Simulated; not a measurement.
**DyGaH4: from a guess to a relaxed structure**

The task: take a trial cell of DyGaH4 to zero force and stress.

Method: DFT PBE, scalar-relativistic, plane waves, PAW; 4f electrons in the core of a trivalent norm-conserving potential.

## Step 1: The starting structure

The structure is cubic, space group F-43m (No. 216). Conventional cell: a = 6.792 Å, b = 6.792 Å, c = 6.792 Å, α = 90.00°, β = 90.00°, γ = 90.00°. Around Dy (site symmetry -43m) lie 12 H at 2.82 Å and 4 Ga at 2.94 Å. Around Ga (site symmetry -43m) lie 12 H at 2.81 Å and 4 Dy at 2.94 Å. H (site symmetry 3m) is surrounded by 6 H at 2.39 to 2.42 Å and 3 Ga at 2.81 Å and 3 Dy at 2.82 Å.

As a file:

```
Dy Ga H
1.0
     0.00000    3.39609    3.39609
     3.39609    0.00000    3.39609
     3.39609    3.39609    0.00000
Dy Ga H
1 1 4
Cartesian
  3.3961 3.3961 3.3961
  1.6980 1.6980 1.6980
  5.9488 4.2395 4.2395
  4.2395 4.2395 5.9488
  5.9488 5.9488 5.9488
  4.2395 5.9488 4.2395
```

Recipe of the guess: species swapped into a database cell of ZrAlFe4 (F-43m, No. 216), with Dy on the Zr sites, Ga on the Al sites and H on the Fe sites. Lengths come from tabulated atomic sizes and are only a guess.

## Step 2: Probe: one point on a coarse mesh

input.yaml reads:

```yaml
crystal:
  lattice:
    - [0.0, 3.39609179, 3.39609179]
    - [3.39609179, 0.0, 3.39609179]
    - [3.39609179, 3.39609179, 0.0]
  atoms:
    - { symbol: Dy, position: [0.5, 0.5, 0.5] }
    - { symbol: Ga, position: [0.25, 0.25, 0.25] }
    - { symbol: H, position: [0.37251449, 0.8758285, 0.8758285] }
    - { symbol: H, position: [0.8758285, 0.8758285, 0.37251449] }
    - { symbol: H, position: [0.8758285, 0.8758285, 0.8758285] }
    - { symbol: H, position: [0.8758285, 0.37251449, 0.8758285] }
basis:
  ecutwfc: 630
kpoints:
  mp_grid: { grid: [4, 4, 4] }
hamiltonian:
  xc: pbe
  pseudopotentials:
    kind: paw
    paw: { Dy: "pseudopotentials/pbe/nc/lanthanide_3plus/Dy.nc.paw" }
scf:
  occupations: { method: gaussian, width: 0.1 }
  lower_state_search: "off"
output:
  forces: true
  stress: true
  eigenvalues: true
```

The run is started by

```sh
dft run input.yaml --threads 1 --pin off --max-ram 2560MiB --backend cpu --events-out ev --progress --plain --runs-dir out
```

Output, shortened:

```text
[...]
SCF converged after 10 iterations
Free energy (F): -5024.409206 eV
[...]
E sigma→0 (E₀):  -5024.404653 eV
Entropy (-TS):   -0.009105 eV (-1.518 meV/atom)
Fermi energy:    5.714078 eV
[...]
--- Forces (eV/Å), atoms counted from 1 ---
  atom   1  Dy    -0.00000000     0.00000000    -0.00000000
  atom   2  Ga     0.00000000    -0.00000000    -0.00000000
  atom   3  H     -0.08054620     0.08054620     0.08054620
  atom   4  H      0.08054620     0.08054620    -0.08054620
  atom   5  H     -0.08054620    -0.08054620    -0.08054620
  atom   6  H      0.08054620    -0.08054620     0.08054620
[...]
--- Stress (GPa, compression-positive) ---
      -10.401273      -0.000000      -0.000000
       -0.000000     -10.401273       0.000000
       -0.000000       0.000000     -10.401273
  P = ⅓ Tr σ = -10.4013 GPa (-104.013 kbar)
--- Band table (eV; the first three rows and the last of 8) ---
  k-point 0: bands = ["-42.6678", "-18.3428", "-18.3428", "-18.3428", "-9.2309", "-9.2309", "-9.2309", "-9.2172", "-9.2172", "-2.4203", "4.3671", "4.3671", "4.3671", "4.4042", "6.8227", "6.8227", "6.8227", "7.5519", "7.5519", "12.3444"]
[...]
```

Wall time 5.9 s (1 thread of Intel Xeon at 2.50GHz (Skylake/Cascade Lake), shared host); peak memory 0.33 GiB.

The probe gives pressure -10.4 GPa, largest force 0.14 eV/Å, gap on this mesh 0.15 eV. A guess like this is first relaxed loosely on the coarse mesh.

## Step 3: Rough relaxation on the coarse mesh

Edit input.yaml of step 2 so:

```diff
@@ -28 +28,6 @@
   eigenvalues: true
+relax:
+  adjacent_minimum: "off"
+  f_tol: 0.04
+  max_steps: 70
+  cell: { stress_tol: 0.4 }
```

The run is started by

```sh
dft run input.yaml --threads 1 --pin off --max-ram 2560MiB --backend cpu --events-out ev --progress --plain --runs-dir out
```

Output:

```text
Warning: RAYON_NUM_THREADS=1 ignored (pool sized by the plan → 1); use --threads N
Dy: read from a norm-conserving record beside PAW files; such a site has no one-centre terms, and under a hybrid no exact exchange with its core (scaled_semilocal), whatever hamiltonian.pseudopotentials.frozen_core_exchange says
Engine: dft, x86_64-unknown-linux-gnu
Pseudopotentials: kind: paw
Pseudopotential: Dy, nc, valence charge 11, recommended cutoff 625.861884 eV (normal), <dir>
Pseudopotential: Ga, paw, valence charge 13, recommended cutoff 420 eV (normal), Ga.paw
Pseudopotential: H, paw, valence charge 1, recommended cutoff 420 eV (normal), H.paw
Functional definition: PBE
  parameter kappa = 0.804
  parameter beta = 0.06672455060314922
  exchange = pbe_x(kappa = kappa, mu = beta*pi^2/3)
  correlation = pbe_c(beta = beta)
Crystal: 6 atoms, lattice volume = 78.337 Å³
Basis set: ecut = 630 eV, 2741 PW (Γ), exchange–correlation on 80×80×80 points (8 copies of the dense FFT grid, shifted against one another)
Bands: 20, of which v1, the nominal top of the filled ones, is band 14 counted from 1 (13 counted from 0)
Symmetry: 24 space group operations
Space group: F-43m (ITA 216), of the structure as read, at distance tolerance 4.3e-5 Å
k-points: 8 of 64 (time reversal used)
Non-local potential: Dy, projectors of the file, l = 0: 2, l = 1: 2, l = 2: 2, l = 3: 1
Non-local potential: Ga, projectors of the file, l = 0: 2, l = 1: 2, l = 2: 3, l = 3: 1
Non-local potential: H, projectors of the file, l = 0: 2, l = 1: 1
PAW form: soft (Blöchl's): semilocal exchange-correlation on the pseudo side does not see the compensation charge
PAW one-centre angular grid: Ga, 590 points (default); XC on 64 Gauss nodes
PAW one-centre angular grid: H, 110 points (default); XC on 64 Gauss nodes
Initial density: superposition of atomic densities (chi_scale 0.1, normalization cell, long waves kept (reshape's long-wave potential 0.00 eV rms))
Initial wavefunctions: pseudopotential atomic-orbital guess
Functional: x = pbe(κ = 0.804, μ = 0.2195149727645171), c = pbe(β = 0.06672455060314922)
SCF iter   1: F=—  HF=-5025.433414 eV  |F-HF|=—  |Δ(HF+E_count)|=         —  Δρ=5.36e-2  dr2=3.54e0  ethr=3.10e-3  ⟨swp⟩=6.4  Hψ=844  notcnv=0
preconditioner: auto → none  [insulator: Δε(μ)=0.954 eV  Ē_g=10.177 eV  σ=0.100 eV  W_gap=1.00  n_scr=14 (ndim 8)  ℏωp=18.8 eV  f_vac=0.000  D(μ)=0.00/eV (n_scr^D=0)  ε∞_Penn≈4.4]
SCF iter   2: F=—  HF=-5024.752089 eV  |F-HF|=—  |Δ(HF+E_count)|=   6.81e-1  Δρ=3.18e-2  dr2=1.49e0  ethr=3.10e-3  ⟨swp⟩=4.0  Hψ=415  notcnv=0  defer=11
SCF iter   3: F=—  HF=-5024.416491 eV  |F-HF|=—  |Δ(HF+E_count)|=   3.36e-1  Δρ=7.54e-3  dr2=6.71e-2  ethr=3.10e-3  ⟨swp⟩=3.0  Hψ=347  notcnv=0  defer=11
SCF iter   4: F=—  HF=-5024.406750 eV  |F-HF|=—  |Δ(HF+E_count)|=   9.74e-3  Δρ=3.16e-3  dr2=7.78e-3  ethr=2.40e-4  ⟨swp⟩=3.0  Hψ=324  notcnv=0  defer=10
SCF iter   5: F=—  HF=-5024.408742 eV  |F-HF|=—  |Δ(HF+E_count)|=   1.99e-3  Δρ=1.67e-3  dr2=2.19e-3  ethr=2.78e-5  ⟨swp⟩=2.6  Hψ=267  notcnv=0  defer=10
SCF iter   6: F=—  HF=-5024.409357 eV  |F-HF|=—  |Δ(HF+E_count)|=   6.16e-4  Δρ=7.26e-4  dr2=8.44e-4  ethr=7.82e-6  ⟨swp⟩=2.8  Hψ=259  notcnv=0  defer=10
SCF iter   7: F=—  HF=-5024.409219 eV  |F-HF|=—  |Δ(HF+E_count)|=   1.38e-4  Δρ=1.89e-4  dr2=6.47e-5  ethr=3.01e-6  ⟨swp⟩=2.2  Hψ=189  notcnv=0  defer=10
SCF iter   8: F=—  HF=-5024.409207 eV  |F-HF|=—  |Δ(HF+E_count)|=   1.27e-5  Δρ=5.09e-5  dr2=4.40e-6  ethr=2.31e-7  ⟨swp⟩=2.8  Hψ=274  notcnv=0  defer=10
SCF iter   9: F=—  HF=-5024.409206 eV  |F-HF|=—  |Δ(HF+E_count)|=   7.51e-7  Δρ=2.31e-5  dr2=8.83e-7  ethr=1.57e-8  ⟨swp⟩=2.6  Hψ=258  notcnv=0  defer=10
SCF iter  10: F=-5024.409206 eV  HF=-5024.409206 eV  |F-HF|=5.51e-9  |Δ(HF+E_count)|=   1.96e-7  Δρ=2.86e-6  dr2=3.73e-9  ethr=3.57e-10  ⟨swp⟩=11.4  Hψ=1103  notcnv=0
SCF 1 converged in 10 iterations: F = -5024.409206 eV  dr2 = 3.73e-9
relax step   1: F+E_penalty+E_count = -5024.40920569 eV  Δ(F+E_penalty+E_count) = +0.000e0 eV  max|allowed force component| = 8.055e-2 eV/Å  Δτ_max = 0.0000 Å  P = -10.401 GPa  Ω = 78.337 Å³  (10 SCF iters, dr2 threshold 1.00e-7 eV, accepted)
Crystal: 6 atoms, lattice volume = 67.430 Å³
Basis set: ecut = 630 eV, 2421 PW (Γ), exchange–correlation on 80×80×80 points (8 copies of the dense FFT grid, shifted against one another)
Initial density: handed on by an earlier stage of this run
Initial wavefunctions: those handed on with the density
iter 1 solved again at ethr=1.51e-4 eV; its pass at ethr=3.10e-3 eV (dr2=4.23e-2 eV) is discarded
SCF iter   1: F=—  HF=-5024.994741 eV  |F-HF|=—  |Δ(HF+E_count)|=         —  Δρ=7.01e-3  dr2=4.41e-2  ethr=1.51e-4  ⟨swp⟩=2.0  Hψ=1228  notcnv=0
preconditioner: auto → Kerker (q_TF=auto, 2.357 Å⁻¹)  [metal: Δε(μ)=0.061 eV  Ē_g=11.997 eV  σ=0.100 eV  W_gap=0.33  n_scr=14 (ndim 8)  ℏωp=20.2 eV  f_vac=0.000  D(μ)=4.44/eV (n_scr^D=58)]
SCF iter   2: F=—  HF=-5024.984043 eV  |F-HF|=—  |Δ(HF+E_count)|=   1.07e-2  Δρ=3.37e-3  dr2=1.29e-2  ethr=1.51e-4  ⟨swp⟩=2.1  Hψ=280  notcnv=0
SCF iter   3: F=—  HF=-5024.980048 eV  |F-HF|=—  |Δ(HF+E_count)|=   3.99e-3  Δρ=1.88e-3  dr2=3.38e-3  ethr=4.62e-5  ⟨swp⟩=2.9  Hψ=269  notcnv=0
SCF iter   4: F=—  HF=-5024.978634 eV  |F-HF|=—  |Δ(HF+E_count)|=   1.41e-3  Δρ=4.98e-4  dr2=1.58e-4  ethr=1.21e-5  ⟨swp⟩=3.4  Hψ=311  notcnv=0
SCF iter   5: F=—  HF=-5024.978676 eV  |F-HF|=—  |Δ(HF+E_count)|=   4.29e-5  Δρ=1.54e-4  dr2=1.69e-5  ethr=5.63e-7  ⟨swp⟩=2.5  Hψ=288  notcnv=0
SCF iter   6: F=—  HF=-5024.978676 eV  |F-HF|=—  |Δ(HF+E_count)|=   5.12e-7  Δρ=4.78e-5  dr2=1.85e-6  ethr=6.03e-8  ⟨swp⟩=2.6  Hψ=268  notcnv=0
SCF iter   7: F=-5024.978677 eV  HF=-5024.978677 eV  |F-HF|=7.38e-8  |Δ(HF+E_count)|=   8.43e-7  Δρ=1.53e-5  dr2=1.87e-7  ethr=2.14e-9  ⟨swp⟩=10.0  Hψ=983  notcnv=0
SCF 2 converged in 7 iterations: F = -5024.978677 eV  dr2 = 1.87e-7
relax step   2: F+E_penalty+E_count = -5024.97867673 eV  Δ(F+E_penalty+E_count) = -5.695e-1 eV  max|allowed force component| = 5.597e-2 eV/Å  Δτ_max = 0.0239 Å  P = -5.276 GPa  Ω = 67.430 Å³  energy of the carried Pulay correction = +3.241e-3 eV  (7 SCF iters, dr2 threshold 6.00e-7 eV, accepted)
Crystal: 6 atoms, lattice volume = 58.989 Å³
Basis set: ecut = 630 eV, 2085 PW (Γ), exchange–correlation on 80×80×80 points (8 copies of the dense FFT grid, shifted against one another)
iter 1 solved again at ethr=1.91e-4 eV; its pass at ethr=3.10e-3 eV (dr2=5.34e-2 eV) is discarded
SCF iter   1: F=—  HF=-5025.105955 eV  |F-HF|=—  |Δ(HF+E_count)|=         —  Δρ=7.97e-3  dr2=5.39e-2  ethr=1.91e-4  ⟨swp⟩=1.9  Hψ=1227  notcnv=0
preconditioner: auto → none  [insulator: Δε(μ)=0.146 eV  Ē_g=15.924 eV  σ=0.100 eV  W_gap=0.70  n_scr=14 (ndim 8)  ℏωp=24.7 eV  f_vac=0.000  D(μ)=2.74/eV (n_scr^D=26)  ε∞_Penn≈3.4]
SCF iter   2: F=—  HF=-5025.088364 eV  |F-HF|=—  |Δ(HF+E_count)|=   1.76e-2  Δρ=3.34e-3  dr2=5.11e-3  ethr=1.91e-4  ⟨swp⟩=3.2  Hψ=359  notcnv=0
SCF iter   3: F=—  HF=-5025.086817 eV  |F-HF|=—  |Δ(HF+E_count)|=   1.55e-3  Δρ=1.79e-3  dr2=1.37e-3  ethr=1.82e-5  ⟨swp⟩=2.6  Hψ=279  notcnv=0
SCF iter   4: F=—  HF=-5025.086711 eV  |F-HF|=—  |Δ(HF+E_count)|=   1.06e-4  Δρ=6.25e-4  dr2=1.29e-4  ethr=4.89e-6  ⟨swp⟩=2.1  Hψ=257  notcnv=0
SCF iter   5: F=—  HF=-5025.086698 eV  |F-HF|=—  |Δ(HF+E_count)|=   1.32e-5  Δρ=2.45e-4  dr2=2.95e-5  ethr=4.60e-7  ⟨swp⟩=2.4  Hψ=253  notcnv=0
SCF iter   6: F=—  HF=-5025.086698 eV  |F-HF|=—  |Δ(HF+E_count)|=   5.79e-7  Δρ=4.34e-5  dr2=1.10e-6  ethr=1.06e-7  ⟨swp⟩=2.2  Hψ=268  notcnv=0
SCF iter   7: F=-5025.086698 eV  HF=-5025.086697 eV  |F-HF|=5.83e-8  |Δ(HF+E_count)|=   3.73e-8  Δρ=1.04e-5  dr2=2.36e-8  ethr=2.14e-9  ⟨swp⟩=9.8  Hψ=988  notcnv=0
SCF 3 converged in 7 iterations: F = -5025.086698 eV  dr2 = 2.36e-8
relax step   3: F+E_penalty+E_count = -5025.08669752 eV  Δ(F+E_penalty+E_count) = -1.080e-1 eV  max|allowed force component| = 2.282e-3 eV/Å  Δτ_max = 0.0416 Å  P = +2.381 GPa  Ω = 58.989 Å³  energy of the carried Pulay correction = +6.103e-3 eV  (7 SCF iters, dr2 threshold 6.00e-7 eV, accepted)
Crystal: 6 atoms, lattice volume = 61.389 Å³
Basis set: ecut = 630 eV, 2229 PW (Γ), exchange–correlation on 80×80×80 points (8 copies of the dense FFT grid, shifted against one another)
iter 1 solved again at ethr=2.01e-5 eV; its pass at ethr=3.10e-3 eV (dr2=5.63e-3 eV) is discarded
SCF iter   1: F=—  HF=-5025.102741 eV  |F-HF|=—  |Δ(HF+E_count)|=         —  Δρ=2.44e-3  dr2=5.24e-3  ethr=2.01e-5  ⟨swp⟩=2.1  Hψ=1080  notcnv=0
preconditioner: auto → Kerker (q_TF=auto, 2.394 Å⁻¹)  [metal: Δε(μ)=0.030 eV  Ē_g=16.004 eV  σ=0.100 eV  W_gap=0.17  n_scr=14 (ndim 8)  ℏωp=24.2 eV  f_vac=0.000  D(μ)=4.49/eV (n_scr^D=58)]
SCF iter   2: F=—  HF=-5025.101481 eV  |F-HF|=—  |Δ(HF+E_count)|=   1.26e-3  Δρ=1.27e-3  dr2=1.68e-3  ethr=1.87e-5  ⟨swp⟩=2.0  Hψ=205  notcnv=0
SCF iter   3: F=—  HF=-5025.101081 eV  |F-HF|=—  |Δ(HF+E_count)|=   4.00e-4  Δρ=5.98e-4  dr2=2.47e-4  ethr=5.98e-6  ⟨swp⟩=2.0  Hψ=236  notcnv=0
SCF iter   4: F=—  HF=-5025.100964 eV  |F-HF|=—  |Δ(HF+E_count)|=   1.17e-4  Δρ=2.09e-4  dr2=1.93e-5  ethr=8.81e-7  ⟨swp⟩=3.4  Hψ=317  notcnv=0
SCF iter   5: F=—  HF=-5025.100972 eV  |F-HF|=—  |Δ(HF+E_count)|=   7.42e-6  Δρ=6.36e-5  dr2=3.18e-6  ethr=6.89e-8  ⟨swp⟩=2.0  Hψ=212  notcnv=0
SCF iter   6: F=-5025.100972 eV  HF=-5025.100972 eV  |F-HF|=1.92e-8  |Δ(HF+E_count)|=   6.43e-8  Δρ=1.69e-5  dr2=1.53e-7  ethr=2.14e-9  ⟨swp⟩=10.1  Hψ=961  notcnv=0
SCF 4 converged in 6 iterations: F = -5025.100972 eV  dr2 = 1.53e-7
relax step   4: F+E_penalty+E_count = -5025.10097171 eV  Δ(F+E_penalty+E_count) = -1.427e-2 eV  max|allowed force component| = 2.178e-3 eV/Å  Δτ_max = 0.0034 Å  P = -0.282 GPa  Ω = 61.389 Å³  energy of the carried Pulay correction = +5.254e-3 eV  (6 SCF iters, dr2 threshold 6.00e-7 eV, accepted)
Initial wavefunctions: pseudopotential atomic-orbital guess (no wavefunctions were taken with the density)
iter 1 solved again at ethr=7.14e-8 eV; its pass at ethr=3.10e-3 eV (dr2=2.00e-5 eV) is discarded
SCF iter   1: F=—  HF=-5025.099506 eV  |F-HF|=—  |Δ(HF+E_count)|=         —  Δρ=1.80e-4  dr2=1.66e-6  ethr=7.14e-8  ⟨swp⟩=4.9  Hψ=1421  notcnv=0
preconditioner: auto → Kerker (q_TF=auto, 2.394 Å⁻¹)  [metal: Δε(μ)=0.042 eV  Ē_g=15.946 eV  σ=0.100 eV  W_gap=0.24  n_scr=14 (ndim 8)  ℏωp=24.2 eV  f_vac=0.000  D(μ)=4.40/eV (n_scr^D=58)]
SCF iter   2: F=—  HF=-5025.099512 eV  |F-HF|=—  |Δ(HF+E_count)|=   6.46e-6  Δρ=9.64e-5  dr2=6.24e-7  ethr=5.94e-9  ⟨swp⟩=2.2  Hψ=269  notcnv=0
SCF iter   3: F=—  HF=-5025.099514 eV  |F-HF|=—  |Δ(HF+E_count)|=   1.67e-6  Δρ=1.30e-5  dr2=2.95e-8  ethr=2.23e-9  ⟨swp⟩=2.1  Hψ=290  notcnv=0
SCF iter   4: F=—  HF=-5025.099514 eV  |F-HF|=—  |Δ(HF+E_count)|=   3.21e-8  Δρ=4.18e-6  dr2=8.25e-9  ethr=1.05e-10  ⟨swp⟩=3.4  Hψ=324  notcnv=0
SCF iter   5: F=-5025.099514 eV  HF=-5025.099514 eV  |F-HF|=4.73e-11  |Δ(HF+E_count)|=   2.31e-9  Δρ=1.10e-6  dr2=1.07e-9  ethr=1.37e-11  ⟨swp⟩=7.0  Hψ=792  notcnv=0
SCF 5 converged in 5 iterations: F = -5025.099514 eV  dr2 = 1.07e-9
relax step   5: F+E_penalty+E_count = -5025.09951398 eV  Δ(F+E_penalty+E_count) = +1.458e-3 eV  max|allowed force component| = 2.198e-3 eV/Å  Δτ_max = 0.0000 Å  P = -0.335 GPa  Ω = 61.389 Å³  stress off target by 3.35e-1 GPa  SCF on the basis re-selected at this cell (its energy is not comparable with the rows above)  (5 SCF iters)
basis re-selected at this cell: Δ(F+E_penalty+E_count) = +1.458e-3 eV, ΔP = -0.053 GPa vs the last step (what re-selecting the basis moved, of the pressure what is left beyond the Pulay correction that the steps carried, after the strain that the cell walked since its last selection, with what the two solves' SCF thresholds leave and, on support functions, any second-order correction that the steps lacked; it is no measure of the basis error at this ecutwfc). This SCF's stress stands 3.35e-1 GPa from its target on what of the cell is left free (relax.cell.stress_tol is 4.00e-1 GPa) and its largest allowed force component is 2.20e-3 eV/Å (relax.f_tol is 4.00e-2 eV/Å): within both
SCF converged after 5 iterations
Free energy (F): -5025.099514 eV
Harris-Foulkes:  -5025.099514 eV  (|F-HF|=4.73e-11)
Internal energy: -5025.077520 eV  (E = F + TS)
E sigma→0 (E₀):  -5025.088517 eV
Entropy (-TS):   -0.021994 eV (-3.666 meV/atom)
Fermi energy:    8.272080 eV
--- Per-component energies (eV) ---
  E_band       = -190.742656
  E_kinetic    = 452.232817
  E_local      = -2682.764337  (includes V_loc(G=0)·N_el)
  E_nonlocal   = 448.859546
  E_hartree    = 1149.063270
  E_xc         = -402.779676
  E_vxc        = -305.143496  (∫ρ·V_xc dr)
  E_paw        = -1983.902549  (= ΣΔE_a)
  E_vpaw       = -402.054036  (= ΣTr[D̂ρ^β])
  E_aug_tail   = -0.000058  (compensation charges beyond the density's cutoff)
  E_ewald      = -2005.786533
  E_smearing   = -0.021994  (= −TS)
  E_closure    = -0.000000  (closes the sum)
  Σ components = -5025.099514   (vs F -5025.099514, Δ=0.00e0)
--- Forces (eV/Å), atoms counted from 1 ---
  atom   1  Dy    -0.00000000    -0.00000000     0.00000000
  atom   2  Ga     0.00000000     0.00000000     0.00000000
  atom   3  H     -0.00219783     0.00219783     0.00219783
  atom   4  H      0.00219783     0.00219783    -0.00219783
  atom   5  H     -0.00219783    -0.00219783    -0.00219783
  atom   6  H      0.00219783    -0.00219783     0.00219783
  max |Σ_I F_I| component: 1.30e-17 eV/Å
--- Stress (GPa, compression-positive) ---
       -0.335023      -0.000000      -0.000000
       -0.000000      -0.335023       0.000000
       -0.000000       0.000000      -0.335023
  P = ⅓ Tr σ = -0.3350 GPa (-3.350 kbar)
--- Band table (eV; the first three rows and the last of 8) ---
  k-point 0: bands = ["-39.2107", "-15.0319", "-15.0319", "-15.0319", "-6.7656", "-6.7656", "-6.7607", "-6.7607", "-6.7607", "-1.1845", "6.4076", "6.4076", "6.4076", "7.3244", "9.6252", "9.6252", "9.6252", "10.3522", "10.3522", "15.7733"]
  k-point 1: bands = ["-39.2093", "-15.0841", "-15.0375", "-15.0375", "-6.7799", "-6.7742", "-6.7742", "-6.7558", "-6.7558", "-0.3646", "4.1040", "6.4834", "6.4834", "7.8586", "8.6816", "8.6816", "11.4432", "12.5878", "12.5878", "13.3902"]
  k-point 2: bands = ["-39.2078", "-15.1349", "-15.0431", "-15.0431", "-6.8000", "-6.7737", "-6.7737", "-6.7597", "-6.7597", "1.2947", "2.0896", "6.2282", "6.2282", "7.6649", "9.6467", "9.6467", "10.3442", "11.7417", "11.7417", "15.4851"]
  k-point 7: bands = ["-39.2068", "-15.1018", "-15.0947", "-15.0648", "-6.7936", "-6.7920", "-6.7904", "-6.7578", "-6.7534", "2.3651", "3.1841", "3.3941", "5.1466", "8.1681", "9.1143", "10.7158", "10.7436", "13.1339", "13.1898", "14.0365"]
--- Relaxed structure (4 steps of the walk, 4 accepted, 1 SCFs on fresh bases) ---
  F+E_penalty+E_count = -5025.09951398 eV   max|allowed force component| = 2.198e-3 eV/Å   (the final SCF, on the basis selected at the relaxed cell)
  cell:  # Å, volume = 61.3895 Å³
    - [9.29905396003445e-34, 3.1310349717039476, 3.1310349717039476]
    - [3.1310349717039476, -2.191009974145104e-33, 3.1310349717039476]
    - [3.1310349717039476, 3.1310349717039476, -5.133587323142307e-33]
  atoms:
    - { symbol: Dy, position: [0.5, 0.5, 0.5] }
    - { symbol: Ga, position: [0.25, 0.25, 0.25] }
    - { symbol: H, position: [0.39008891288366576, 0.8699703623721113, 0.8699703623721114] }
    - { symbol: H, position: [0.8699703623721113, 0.8699703623721113, 0.39008891288366576] }
    - { symbol: H, position: [0.8699703623721113, 0.8699703623721113, 0.8699703623721113] }
    - { symbol: H, position: [0.8699703623721113, 0.39008891288366576, 0.8699703623721114] }
```

Run time: 28 s. Hardware: 1 thread of Intel Xeon at 2.50GHz (Skylake/Cascade Lake), shared host; peak memory 0.36 GiB.

The steps of the relaxation:

```csv
step,E - E(step 1) (eV/cell),largest force component (eV/Å),pressure (GPa),volume (Å³)
1,0.0000,0.0805,-10.40,78.34
2,-0.5695,0.0560,-5.28,67.43
3,-0.6775,0.0023,2.38,58.99
4,-0.6918,0.0022,-0.28,61.39
5,-0.6903,0.0022,-0.34,61.39
```

Step 1 is the start. Step 5 repeats the geometry before it on a plane-wave basis chosen anew for that cell, so its energy need not be comparable with the rows above.

Lengths and angles in the start's conventional setting:

|  | before | after | change |
| --- | --- | --- | --- |
| a (Å) | 6.792 | 6.262 | -7.8 % |
| b (Å) | 6.792 | 6.262 | -7.8 % |
| c (Å) | 6.792 | 6.262 | -7.8 % |
| volume (Å³/atom) | 13.06 | 10.23 | -21.6 % |
| shortest distance (Å) | 2.385 | 2.125 | -10.9 % |
| space group (0.01 Å) | F-43m | F-43m | same |

The run keeps the 24 symmetry operations of the start, so it could not have lowered the symmetry.

(Continued in part 2 of 2.)
